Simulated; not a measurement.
# Cu: other elements on the same sites

Aim: put other elements on the sites of Cu (Cu → Ag; Cu → Ca), relax each crystal within the symmetry of the start, and see how size, gap and stability follow.

Program: an electronic-structure code. Level of theory: DFT PBEsol, scalar-relativistic, plane waves, PAW. These are calculated values, not measurements.

1 further run of the same task is left out (set aside as unsound or not needed).

**1. The starting structure**

It takes space group P6_3/mmc (No. 194, hexagonal). Conventional cell: a = 2.521 Å, b = 2.521 Å, c = 4.117 Å, α = 90.00°, β = 90.00°, γ = 120.00°. Cu (site symmetry -6m2) has 12 Cu at 2.52 Å as nearest neighbours.

As a file:

```
CELL_PARAMETERS angstrom
2.52059 0.00000 0.00000
-1.26030 2.18290 0.00000
0.00000 0.00000 4.11652
ATOMIC_POSITIONS crystal
Cu 0.33333 0.66667 0.25000
Cu 0.66667 0.33333 0.75000
```

It goes back to an entry of the Materials Project, which need not be the stable form.

It is the result of an earlier relaxation at this level (volume 11.32 Å³/atom; gap on the mesh: none (metal)).

**2. Swap Cu → Ag**

Ag starts from the relaxed positions of Cu, with all lengths scaled by 1.066, a guess from tabulated radii.

**3. A first look at the start (Ag)**

input.yaml reads:

```yaml
crystal:
  lattice:
    - [2.6862213764, 0.0, 0.0]
    - [-1.3431106882, 2.3263359521, 0.0]
    - [0.0, 0.0, 4.3870237928]
  atoms:
    - { symbol: Ag, position: [0.3333333333, 0.6666666667, 0.25] }
    - { symbol: Ag, position: [0.6666666667, 0.3333333333, 0.75] }
basis:
  ecutwfc: 420
kpoints:
  mp_grid: { grid: [6, 6, 4] }
hamiltonian:
  xc: pbesol
scf:
  occupations: { method: gaussian, width: 0.1 }
output:
  forces: true
  stress: true
  eigenvalues: true
```

Started as:

```
$ dft run input.yaml --threads 1 --pin off --max-ram 2560MiB --backend cpu --events-out ev --progress --plain --runs-dir out
```

Output, shortened:

```text
Warning: RAYON_NUM_THREADS=1 ignored (pool sized by the plan → 1); use --threads N
[...]
Pseudopotentials: kind: paw
Pseudopotential: Ag, paw, valence charge 19, recommended cutoff 420 eV (normal), Ag.paw
Functional definition: PBEsol
[...]
Crystal: 2 atoms, lattice volume = 27.415 Å³
Basis set: ecut = 420 eV, 549 PW (Γ), exchange–correlation on 36×36×60 points (8 copies of the dense FFT grid, shifted against one another)
Bands: 23, of which v1, the nominal top of the filled ones, is band 19 counted from 1 (18 counted from 0)
Symmetry: 24 space group operations
Space group: P63/mmc (ITA 194), of the structure as read, at distance tolerance 3.0e-5 Å
k-points: 21 of 144
[...]
SCF iter   6: F=-15043.797722 eV  HF=-15043.797722 eV  |F-HF|=1.69e-9  |Δ(HF+E_count)|=   8.21e-8  Δρ=8.45e-6  dr2=6.71e-9  ethr=2.63e-10  ⟨swp⟩=4.6  Hψ=1666  notcnv=0
[...]
SCF converged after 6 iterations
Free energy (F): -15043.797722 eV
[...]
E sigma→0 (E₀):  -15043.793296 eV
Entropy (-TS):   -0.008852 eV (-4.426 meV/atom)
Fermi energy:    22.737065 eV
[...]
--- Forces (eV/Å), atoms counted from 1 ---
  atom   1  Ag     0.00000000    -0.00000000     0.00000000
  atom   2  Ag    -0.00000000     0.00000000     0.00000000
[...]
--- Stress (GPa, compression-positive) ---
       41.999052       0.000000      -0.000000
        0.000000      41.999052      -0.000000
       -0.000000      -0.000000      39.060783
  P = ⅓ Tr σ = 41.0196 GPa (410.196 kbar)
--- Band table (eV; the first three rows and the last of 21) ---
[... band rows left out ...]
[...]
```

Wall time 0.62 s (1 thread of Intel Xeon Platinum 8488C (Sapphire Rapids), shared host); peak memory 0.33 GiB.

Read-out: pressure 41.0 GPa, largest force 0.00 eV/Å, gap on this mesh none (metal). Stress or forces are large, so a loose relaxation on a coarse mesh comes first.

**4. Rough relaxation on the coarse mesh (Ag)**

input.yaml: that of step 3 with these lines changed.

```diff
@@ -11,3 +11,3 @@
 kpoints:
-  mp_grid: { grid: [6, 6, 4] }
+  mp_grid: { grid: [12, 12, 4] }
 hamiltonian:
@@ -20 +20,6 @@
   eigenvalues: true
+relax:
+  adjacent_minimum: "off"
+  f_tol: 0.05
+  max_steps: 60
+  cell: { stress_tol: 0.5 }
```

Started as:

```
$ dft run input.yaml --threads 1 --pin off --max-ram 2560MiB --backend cpu --events-out ev --progress --plain --runs-dir out
```

Output:

```text
Warning: RAYON_NUM_THREADS=1 ignored (pool sized by the plan → 1); use --threads N
Engine: dft, x86_64-unknown-linux-gnu
Pseudopotentials: kind: paw
Pseudopotential: Ag, paw, valence charge 19, recommended cutoff 420 eV (normal), Ag.paw
Functional definition: PBEsol
  exchange = pbesol_x
  correlation = pbesol_c
Crystal: 2 atoms, lattice volume = 27.415 Å³
Basis set: ecut = 420 eV, 549 PW (Γ), exchange–correlation on 36×36×60 points (8 copies of the dense FFT grid, shifted against one another)
Bands: 23, of which v1, the nominal top of the filled ones, is band 19 counted from 1 (18 counted from 0)
Symmetry: 24 space group operations
Space group: P63/mmc (ITA 194), of the structure as read, at distance tolerance 3.0e-5 Å
k-points: 57 of 576
Non-local potential: Ag, projectors of the file, l = 0: 3, l = 1: 2, l = 2: 2, l = 3: 1
PAW form: soft (Blöchl's): semilocal exchange-correlation on the pseudo side does not see the compensation charge
PAW frozen core: Ag, regenerated for the run's functional, and the local potential with it (the file was generated under x = pbe(κ = 0.804, μ = 0.2195149727645171), c = pbe(β = 0.06672455060314922))
PAW one-centre angular grid: Ag, 590 points (default); XC on 64 Gauss nodes
Initial density: superposition of atomic densities (neutral atoms: chi_scale 0, normalization atom), corrected by the library's trained network
Initial wavefunctions: pseudopotential atomic-orbital guess
Functional: x = pbesol(κ = 0.804, μ = 0.12345679012345678), c = pbesol(β = 0.046)
SCF iter   1: F=—  HF=-15043.873761 eV  |F-HF|=—  |Δ(HF+E_count)|=         —  Δρ=1.26e-2  dr2=3.73e-2  ethr=1.77e-3  ⟨swp⟩=4.3  Hψ=4798  notcnv=0
preconditioner: auto → none  [insulator: Δε(μ)=0.106 eV  Ē_g=13.220 eV  σ=0.100 eV  W_gap=0.50  n_scr=10 (ndim 8)  ℏωp=33.3 eV  f_vac=0.000  D(μ)=1.20/eV (n_scr^D=8)  ε∞_Penn≈7.3]
SCF iter   2: F=—  HF=-15043.862343 eV  |F-HF|=—  |Δ(HF+E_count)|=   1.14e-2  Δρ=2.24e-3  dr2=3.45e-4  ethr=9.83e-5  ⟨swp⟩=2.2  Hψ=2533  notcnv=0  defer=4
SCF iter   3: F=—  HF=-15043.862245 eV  |F-HF|=—  |Δ(HF+E_count)|=   9.86e-5  Δρ=9.79e-4  dr2=8.07e-5  ethr=9.08e-7  ⟨swp⟩=2.6  Hψ=2455  notcnv=0  defer=4
SCF iter   4: F=—  HF=-15043.862224 eV  |F-HF|=—  |Δ(HF+E_count)|=   2.10e-5  Δρ=4.04e-4  dr2=1.44e-5  ethr=2.12e-7  ⟨swp⟩=1.0  Hψ=1299  notcnv=0  defer=4
SCF iter   5: F=—  HF=-15043.862220 eV  |F-HF|=—  |Δ(HF+E_count)|=   3.51e-6  Δρ=8.30e-5  dr2=6.41e-7  ethr=3.78e-8  ⟨swp⟩=1.0  Hψ=1299  notcnv=0  defer=4
SCF iter   6: F=-15043.862220 eV  HF=-15043.862220 eV  |F-HF|=2.66e-9  |Δ(HF+E_count)|=   1.44e-7  Δρ=8.73e-6  dr2=7.97e-9  ethr=2.63e-10  ⟨swp⟩=4.7  Hψ=4613  notcnv=0
SCF 1 converged in 6 iterations: F = -15043.862220 eV  dr2 = 7.97e-9
relax step   1: F+E_penalty+E_count = -15043.86222018 eV  Δ(F+E_penalty+E_count) = +0.000e0 eV  max|allowed force component| = 1.937e-17 eV/Å  Δτ_max = 0.0000 Å  P = +40.081 GPa  Ω = 27.415 Å³  (6 SCF iters, dr2 threshold 1.00e-7 eV, accepted)
Crystal: 2 atoms, lattice volume = 31.604 Å³
Basis set: ecut = 420 eV, 615 PW (Γ), exchange–correlation on 36×36×60 points (8 copies of the dense FFT grid, shifted against one another)
Initial density: handed on by an earlier stage of this run
Initial wavefunctions: those handed on with the density
iter 1 solved again at ethr=2.11e-4 eV; its pass at ethr=3.10e-3 eV (dr2=8.02e-2 eV) is discarded
SCF iter   1: F=—  HF=-15044.451776 eV  |F-HF|=—  |Δ(HF+E_count)|=         —  Δρ=1.54e-2  dr2=8.15e-2  ethr=2.11e-4  ⟨swp⟩=1.0  Hψ=6512  notcnv=0
preconditioner: auto → Kerker (q_TF=auto, 2.813 Å⁻¹)  [metal: Δε(μ)=0.065 eV  Ē_g=12.100 eV  σ=0.100 eV  W_gap=0.35  n_scr=10 (ndim 8)  ℏωp=31.0 eV  f_vac=0.000  D(μ)=1.57/eV (n_scr^D=22)]
SCF iter   2: F=—  HF=-15044.431522 eV  |F-HF|=—  |Δ(HF+E_count)|=   2.03e-2  Δρ=7.03e-3  dr2=1.37e-2  ethr=2.11e-4  ⟨swp⟩=2.5  Hψ=1922  notcnv=0
SCF iter   3: F=—  HF=-15044.428200 eV  |F-HF|=—  |Δ(HF+E_count)|=   3.32e-3  Δρ=2.65e-3  dr2=1.42e-3  ethr=3.61e-5  ⟨swp⟩=1.9  Hψ=1693  notcnv=0
SCF iter   4: F=—  HF=-15044.428120 eV  |F-HF|=—  |Δ(HF+E_count)|=   8.02e-5  Δρ=4.13e-4  dr2=3.06e-5  ethr=3.73e-6  ⟨swp⟩=2.2  Hψ=2304  notcnv=0
SCF iter   5: F=—  HF=-15044.428160 eV  |F-HF|=—  |Δ(HF+E_count)|=   4.06e-5  Δρ=1.01e-4  dr2=2.87e-6  ethr=8.06e-8  ⟨swp⟩=2.9  Hψ=2544  notcnv=0
SCF iter   6: F=-15044.428160 eV  HF=-15044.428160 eV  |F-HF|=5.60e-8  |Δ(HF+E_count)|=   2.40e-7  Δρ=2.15e-5  dr2=1.37e-7  ethr=5.26e-10  ⟨swp⟩=2.7  Hψ=4604  notcnv=0
SCF 2 converged in 6 iterations: F = -15044.428160 eV  dr2 = 1.37e-7
relax step   2: F+E_penalty+E_count = -15044.42816004 eV  Δ(F+E_penalty+E_count) = -5.659e-1 eV  max|allowed force component| = 3.469e-18 eV/Å  Δτ_max = 0.0000 Å  P = +7.788 GPa  Ω = 31.604 Å³  energy of the carried Pulay correction = -1.712e-3 eV  (6 SCF iters, dr2 threshold 2.00e-7 eV, accepted)
Crystal: 2 atoms, lattice volume = 32.811 Å³
Basis set: ecut = 420 eV, 627 PW (Γ), exchange–correlation on 36×36×60 points (8 copies of the dense FFT grid, shifted against one another)
iter 1 solved again at ethr=1.47e-5 eV; its pass at ethr=3.10e-3 eV (dr2=5.57e-3 eV) is discarded
SCF iter   1: F=—  HF=-15044.466962 eV  |F-HF|=—  |Δ(HF+E_count)|=         —  Δρ=4.10e-3  dr2=6.08e-3  ethr=1.47e-5  ⟨swp⟩=1.0  Hψ=6290  notcnv=0
preconditioner: auto → Kerker (q_TF=auto, 2.796 Å⁻¹)  [metal: Δε(μ)=0.071 eV  Ē_g=11.687 eV  σ=0.100 eV  W_gap=0.39  n_scr=10 (ndim 8)  ℏωp=30.4 eV  f_vac=0.000  D(μ)=1.52/eV (n_scr^D=22)]
SCF iter   2: F=—  HF=-15044.465425 eV  |F-HF|=—  |Δ(HF+E_count)|=   1.54e-3  Δρ=1.75e-3  dr2=9.17e-4  ethr=1.47e-5  ⟨swp⟩=2.6  Hψ=1861  notcnv=0
SCF iter   3: F=—  HF=-15044.465188 eV  |F-HF|=—  |Δ(HF+E_count)|=   2.37e-4  Δρ=6.89e-4  dr2=1.02e-4  ethr=2.41e-6  ⟨swp⟩=1.8  Hψ=1637  notcnv=0
SCF iter   4: F=—  HF=-15044.465248 eV  |F-HF|=—  |Δ(HF+E_count)|=   5.98e-5  Δρ=1.11e-4  dr2=2.24e-6  ethr=2.68e-7  ⟨swp⟩=2.4  Hψ=2250  notcnv=0
SCF iter   5: F=—  HF=-15044.465249 eV  |F-HF|=—  |Δ(HF+E_count)|=   3.25e-7  Δρ=2.65e-5  dr2=2.13e-7  ethr=5.26e-10  ⟨swp⟩=5.0  Hψ=5421  notcnv=0
SCF iter   6: F=-15044.465249 eV  HF=-15044.465249 eV  |F-HF|=3.36e-9  |Δ(HF+E_count)|=   1.72e-8  Δρ=5.47e-6  dr2=9.41e-9  ethr=5.26e-10  ⟨swp⟩=3.1  Hψ=3723  notcnv=0
SCF 3 converged in 6 iterations: F = -15044.465249 eV  dr2 = 9.41e-9
relax step   3: F+E_penalty+E_count = -15044.46524858 eV  Δ(F+E_penalty+E_count) = -3.709e-2 eV  max|allowed force component| = 9.252e-18 eV/Å  Δτ_max = 0.0000 Å  P = +2.359 GPa  Ω = 32.811 Å³  energy of the carried Pulay correction = -2.161e-3 eV  (6 SCF iters, dr2 threshold 2.00e-7 eV, accepted)
Crystal: 2 atoms, lattice volume = 33.506 Å³
Basis set: ecut = 420 eV, 663 PW (Γ), exchange–correlation on 36×36×60 points (8 copies of the dense FFT grid, shifted against one another)
iter 1 solved again at ethr=4.69e-6 eV; its pass at ethr=3.10e-3 eV (dr2=1.78e-3 eV) is discarded
SCF iter   1: F=—  HF=-15044.469940 eV  |F-HF|=—  |Δ(HF+E_count)|=         —  Δρ=2.29e-3  dr2=1.94e-3  ethr=4.69e-6  ⟨swp⟩=1.8  Hψ=6282  notcnv=0
preconditioner: auto → Kerker (q_TF=auto, 2.786 Å⁻¹)  [metal: Δε(μ)=0.059 eV  Ē_g=11.495 eV  σ=0.100 eV  W_gap=0.32  n_scr=10 (ndim 8)  ℏωp=30.1 eV  f_vac=0.000  D(μ)=1.44/eV (n_scr^D=10)]
SCF iter   2: F=—  HF=-15044.469448 eV  |F-HF|=—  |Δ(HF+E_count)|=   4.91e-4  Δρ=9.63e-4  dr2=2.87e-4  ethr=4.69e-6  ⟨swp⟩=2.5  Hψ=1857  notcnv=0
SCF iter   3: F=—  HF=-15044.469374 eV  |F-HF|=—  |Δ(HF+E_count)|=   7.46e-5  Δρ=3.81e-4  dr2=3.24e-5  ethr=7.55e-7  ⟨swp⟩=1.8  Hψ=1623  notcnv=0
SCF iter   4: F=—  HF=-15044.469449 eV  |F-HF|=—  |Δ(HF+E_count)|=   7.51e-5  Δρ=6.40e-5  dr2=7.52e-7  ethr=8.54e-8  ⟨swp⟩=2.5  Hψ=2241  notcnv=0
SCF iter   5: F=-15044.469449 eV  HF=-15044.469449 eV  |F-HF|=2.98e-8  |Δ(HF+E_count)|=   1.10e-7  Δρ=1.52e-5  dr2=7.14e-8  ethr=5.26e-10  ⟨swp⟩=4.2  Hψ=4336  notcnv=0
SCF 4 converged in 5 iterations: F = -15044.469449 eV  dr2 = 7.14e-8
relax step   4: F+E_penalty+E_count = -15044.46944892 eV  Δ(F+E_penalty+E_count) = -4.200e-3 eV  max|allowed force component| = 1.388e-17 eV/Å  Δτ_max = 0.0000 Å  P = -0.263 GPa  Ω = 33.506 Å³  energy of the carried Pulay correction = -2.411e-3 eV  (5 SCF iters, dr2 threshold 2.00e-7 eV, accepted)
Basis set: ecut = 420 eV, 663 PW (Γ), exchange–correlation on 40×40×64 points (8 copies of the dense FFT grid, shifted against one another)
Initial wavefunctions: pseudopotential atomic-orbital guess (no wavefunctions were taken with the density)
iter 1 solved again at ethr=2.07e-8 eV; its pass at ethr=3.10e-3 eV (dr2=7.86e-6 eV) is discarded
SCF iter   1: F=—  HF=-15044.471451 eV  |F-HF|=—  |Δ(HF+E_count)|=         —  Δρ=8.12e-4  dr2=7.50e-6  ethr=2.07e-8  ⟨swp⟩=3.0  Hψ=8368  notcnv=0
preconditioner: auto → Kerker (q_TF=auto, 2.786 Å⁻¹)  [metal: Δε(μ)=0.062 eV  Ē_g=11.476 eV  σ=0.100 eV  W_gap=0.34  n_scr=10 (ndim 8)  ℏωp=30.1 eV  f_vac=0.000  D(μ)=1.47/eV (n_scr^D=10)]
SCF iter   2: F=—  HF=-15044.471583 eV  |F-HF|=—  |Δ(HF+E_count)|=   1.32e-4  Δρ=4.17e-4  dr2=2.04e-6  ethr=1.97e-8  ⟨swp⟩=1.1  Hψ=1347  notcnv=0
SCF iter   3: F=—  HF=-15044.471632 eV  |F-HF|=—  |Δ(HF+E_count)|=   4.95e-5  Δρ=3.46e-5  dr2=3.09e-8  ethr=5.38e-9  ⟨swp⟩=1.3  Hψ=1458  notcnv=0
SCF iter   4: F=—  HF=-15044.471633 eV  |F-HF|=—  |Δ(HF+E_count)|=   2.60e-7  Δρ=4.59e-6  dr2=3.02e-9  ethr=5.26e-12  ⟨swp⟩=4.4  Hψ=4630  notcnv=0
SCF iter   5: F=-15044.471633 eV  HF=-15044.471633 eV  |F-HF|=3.64e-11  |Δ(HF+E_count)|=   1.74e-9  Δρ=7.39e-7  dr2=1.13e-10  ethr=5.26e-12  ⟨swp⟩=3.6  Hψ=3780  notcnv=0
SCF 5 converged in 5 iterations: F = -15044.471633 eV  dr2 = 1.13e-10
relax step   5: F+E_penalty+E_count = -15044.47163266 eV  Δ(F+E_penalty+E_count) = -2.184e-3 eV  max|allowed force component| = 8.095e-18 eV/Å  Δτ_max = 0.0000 Å  P = -0.125 GPa  Ω = 33.506 Å³  stress off target by 1.76e-1 GPa  SCF on the basis re-selected at this cell (its energy is not comparable with the rows above)  (5 SCF iters)
basis re-selected at this cell: Δ(F+E_penalty+E_count) = -2.184e-3 eV, ΔP = +0.138 GPa vs the last step (what re-selecting the basis moved, of the pressure what is left beyond the Pulay correction that the steps carried, after the strain that the cell walked since its last selection, with what the two solves' SCF thresholds leave and, on support functions, any second-order correction that the steps lacked; it is no measure of the basis error at this ecutwfc). The dense FFT grid was sized anew with the basis: this SCF ran on 20×20×32 points, the steps before it on 18×18×30, so part of this shift can come from that change (see relax.cell in the input reference). This SCF's stress stands 1.76e-1 GPa from its target on what of the cell is left free (relax.cell.stress_tol is 5.00e-1 GPa) and its largest allowed force component is 8.10e-18 eV/Å (relax.f_tol is 5.00e-2 eV/Å): within both
SCF converged after 5 iterations
Free energy (F): -15044.471633 eV
Harris-Foulkes:  -15044.471633 eV  (|F-HF|=3.64e-11)
Internal energy: -15044.464263 eV  (E = F + TS)
E sigma→0 (E₀):  -15044.467948 eV
Entropy (-TS):   -0.007370 eV (-3.685 meV/atom)
Fermi energy:    17.414548 eV
--- Per-component energies (eV) ---
  E_band       = -459.444059
  E_kinetic    = 1054.979203
  E_local      = -4333.834379  (includes V_loc(G=0)·N_el)
  E_nonlocal   = 164.964710
  E_hartree    = 1972.866745
  E_xc         = -367.620294
  E_vxc        = -469.078682  (∫ρ·V_xc dr)
  E_paw        = -7668.986639  (= ΣΔE_a)
  E_vpaw       = -822.208954  (= ΣTr[D̂ρ^β])
  E_aug_tail   = 0.000604  (compensation charges beyond the density's cutoff)
  E_ewald      = -5867.479691
  E_core_change = 0.645478  (= ΣΔE_core)
  E_smearing   = -0.007370  (= −TS)
  E_closure    = 0.000000  (closes the sum)
  Σ components = -15044.471633   (vs F -15044.471633, Δ=0.00e0)
--- Forces (eV/Å), atoms counted from 1 ---
  atom   1  Ag     0.00000000     0.00000000     0.00000000
  atom   2  Ag    -0.00000000    -0.00000000     0.00000000
  max |Σ_I F_I| component: 2.31e-18 eV/Å
--- Stress (GPa, compression-positive) ---
       -0.099946       0.000000       0.000000
        0.000000      -0.099946       0.000000
        0.000000       0.000000      -0.176261
  P = ⅓ Tr σ = -0.1254 GPa (-1.254 kbar)
--- Band table (eV; the first three rows and the last of 57) ---
  k-point 0: bands = ["-74.3074", "-74.2883", "-37.8975", "-37.7402", "-37.7402", "-37.7191", "-37.7131", "-37.7131", "9.5970", "11.0778", "12.7666", "12.8571", "12.8571", "13.1105", "13.1105", "13.4624", "13.4624", "14.5321", "14.5321", "17.0746", "21.2883", "33.0946", "35.0656"]
  k-point 1: bands = ["-74.3046", "-74.2911", "-37.8716", "-37.7454", "-37.7363", "-37.7363", "-37.7170", "-37.7170", "10.0796", "11.1644", "12.6798", "12.7670", "12.7670", "12.9863", "12.9863", "13.7538", "13.7538", "14.4732", "14.4732", "15.0217", "24.1725", "32.4626", "34.1263"]
  k-point 2: bands = ["-74.2979", "-74.2979", "-37.8087", "-37.8087", "-37.7267", "-37.7267", "-37.7267", "-37.7267", "11.0427", "11.0427", "12.7945", "12.7945", "12.7945", "12.7945", "12.9721", "12.9721", "14.2046", "14.2046", "14.2046", "14.2046", "28.8611", "28.8611", "33.4588"]
  k-point 56: bands = ["-74.2839", "-74.2839", "-37.8582", "-37.8582", "-37.8204", "-37.8204", "-37.7530", "-37.7530", "11.9078", "11.9078", "12.3316", "12.3316", "12.9169", "12.9169", "13.5210", "13.5210", "14.5719", "14.5719", "21.6647", "21.6647", "23.2158", "23.2158", "23.5248"]
--- Relaxed structure (4 steps of the walk, 4 accepted, 1 SCFs on fresh bases) ---
  F+E_penalty+E_count = -15044.47163266 eV   max|allowed force component| = 8.095e-18 eV/Å   (the final SCF, on the basis selected at the relaxed cell)
  cell:  # Å, volume = 33.5056 Å³
    - [2.8744896844820147, -1.8278618582477638e-33, 0.0]
    - [-1.4372448422410073, 2.48938108967774, 0.0]
    - [0.0, 0.0, 4.682358735465688]
  atoms:
    - { symbol: Ag, position: [0.3333333333333333, 0.6666666666666666, 0.25] }
    - { symbol: Ag, position: [0.6666666666666666, 0.3333333333333333, 0.75] }
```

It took 7 s on 1 thread of Intel Xeon Platinum 8488C (Sapphire Rapids), shared host; peak memory 0.39 GiB.

Step by step:

```
step  E - E(step 1) (eV/cell)  largest force component (eV/Å)  pressure (GPa)  volume (Å³)
   1                   0.0000                          0.0000           40.08        27.41
   2                  -0.5659                          0.0000            7.79        31.60
   3                  -0.6030                          0.0000            2.36        32.81
   4                  -0.6072                          0.0000           -0.26        33.51
   5                  -0.6094                          0.0000           -0.13        33.51
```

Step 1 is the start. Step 5 repeats the geometry before it on a plane-wave basis chosen anew for that cell, so its energy need not be comparable with the rows above.

|  | before | after | change |
| --- | --- | --- | --- |
| a (Å) | 2.686 | 2.874 | +7.0 % |
| b (Å) | 2.686 | 2.874 | +7.0 % |
| c (Å) | 4.387 | 4.682 | +6.7 % |
| volume (Å³/atom) | 13.71 | 16.75 | +22.2 % |
| shortest distance (Å) | 2.686 | 2.870 | +6.8 % |
| space group (0.01 Å) | P6_3/mmc | P6_3/mmc | same |

The run keeps the 24 symmetry operations of the start, so it could not have lowered the symmetry.

**5. The relaxation (Ag)**

input.yaml reads:

```yaml
crystal:
  lattice:
    - [2.8744896845, 0.0, 0.0]
    - [-1.4372448422, 2.4893810897, 0.0]
    - [0.0, 0.0, 4.6823587355]
  atoms:
    - { symbol: Ag, position: [0.3333333333, 0.6666666667, 0.25] }
    - { symbol: Ag, position: [0.6666666667, 0.3333333333, 0.75] }
basis:
  ecutwfc: 420
kpoints:
  mp_grid: { grid: [18, 18, 10] }
hamiltonian:
  xc: pbesol
scf:
  occupations: { method: gaussian, width: 0.1 }
output:
  forces: true
  stress: true
  eigenvalues: true
relax:
  adjacent_minimum: "off"
  f_tol: 0.01
  max_steps: 60
  cell: { stress_tol: 0.1 }
```

Started as:

```
$ dft run input.yaml --threads 1 --pin off --max-ram 2560MiB --backend cpu --events-out ev --progress --plain --runs-dir out
```

Output, shortened:

```text
Warning: RAYON_NUM_THREADS=1 ignored (pool sized by the plan → 1); use --threads N
[...]
Pseudopotentials: kind: paw
Pseudopotential: Ag, paw, valence charge 19, recommended cutoff 420 eV (normal), Ag.paw
Functional definition: PBEsol
[...]
Crystal: 2 atoms, lattice volume = 33.506 Å³
Basis set: ecut = 420 eV, 663 PW (Γ), exchange–correlation on 40×40×64 points (8 copies of the dense FFT grid, shifted against one another)
[...]
  F+E_penalty+E_count = -15044.48213882 eV   max|allowed force component| = 3.021e-17 eV/Å   (the final SCF, on the basis selected at the relaxed cell)
  cell:  # Å, volume = 33.3872 Å³
    - [2.867536735776005, -2.879761937643986e-11, 0.0]
    - [-1.433768367863063, 2.4833596594815246, 0.0]
    - [0.0, 0.0, 4.688476803712533]
  atoms:
    - { symbol: Ag, position: [0.3333333333333333, 0.6666666666666666, 0.25000000000000006] }
    - { symbol: Ag, position: [0.6666666666666667, 0.33333333333333337, 0.7500000000000002] }
```

It took 19 s on 1 thread of Intel Xeon Platinum 8488C (Sapphire Rapids), shared host; peak memory 0.48 GiB.

The steps of the relaxation:

```
step  E - E(step 1) (eV/cell)  largest force component (eV/Å)  pressure (GPa)  volume (Å³)
   1                   0.0000                          0.0000           -0.38        33.51
   2                  -0.0002                          0.0000            0.36        33.29
   3                  -0.0003                          0.0000            0.03        33.39
   4                  -0.0003                          0.0000            0.03        33.39
```

Step 1 is the start. Step 4 repeats the geometry before it on a plane-wave basis chosen anew for that cell, so its energy need not be comparable with the rows above.

|  | before | after | change |
| --- | --- | --- | --- |
| a (Å) | 2.874 | 2.868 | -0.2 % |
| b (Å) | 2.874 | 2.868 | -0.2 % |
| c (Å) | 4.682 | 4.688 | +0.1 % |
| volume (Å³/atom) | 16.75 | 16.69 | -0.4 % |
| shortest distance (Å) | 2.870 | 2.868 | -0.1 % |
| space group (0.01 Å) | P6_3/mmc | P6_3/mmc | same |

Forces and stress were held to the start's 24 operations: a distortion of lower symmetry was not tested.

**6. Swap Cu → Ca**

Ca starts from the relaxed positions of Cu, with all lengths scaled by 1.219, a guess from tabulated radii.

[end of part 1 of 2]
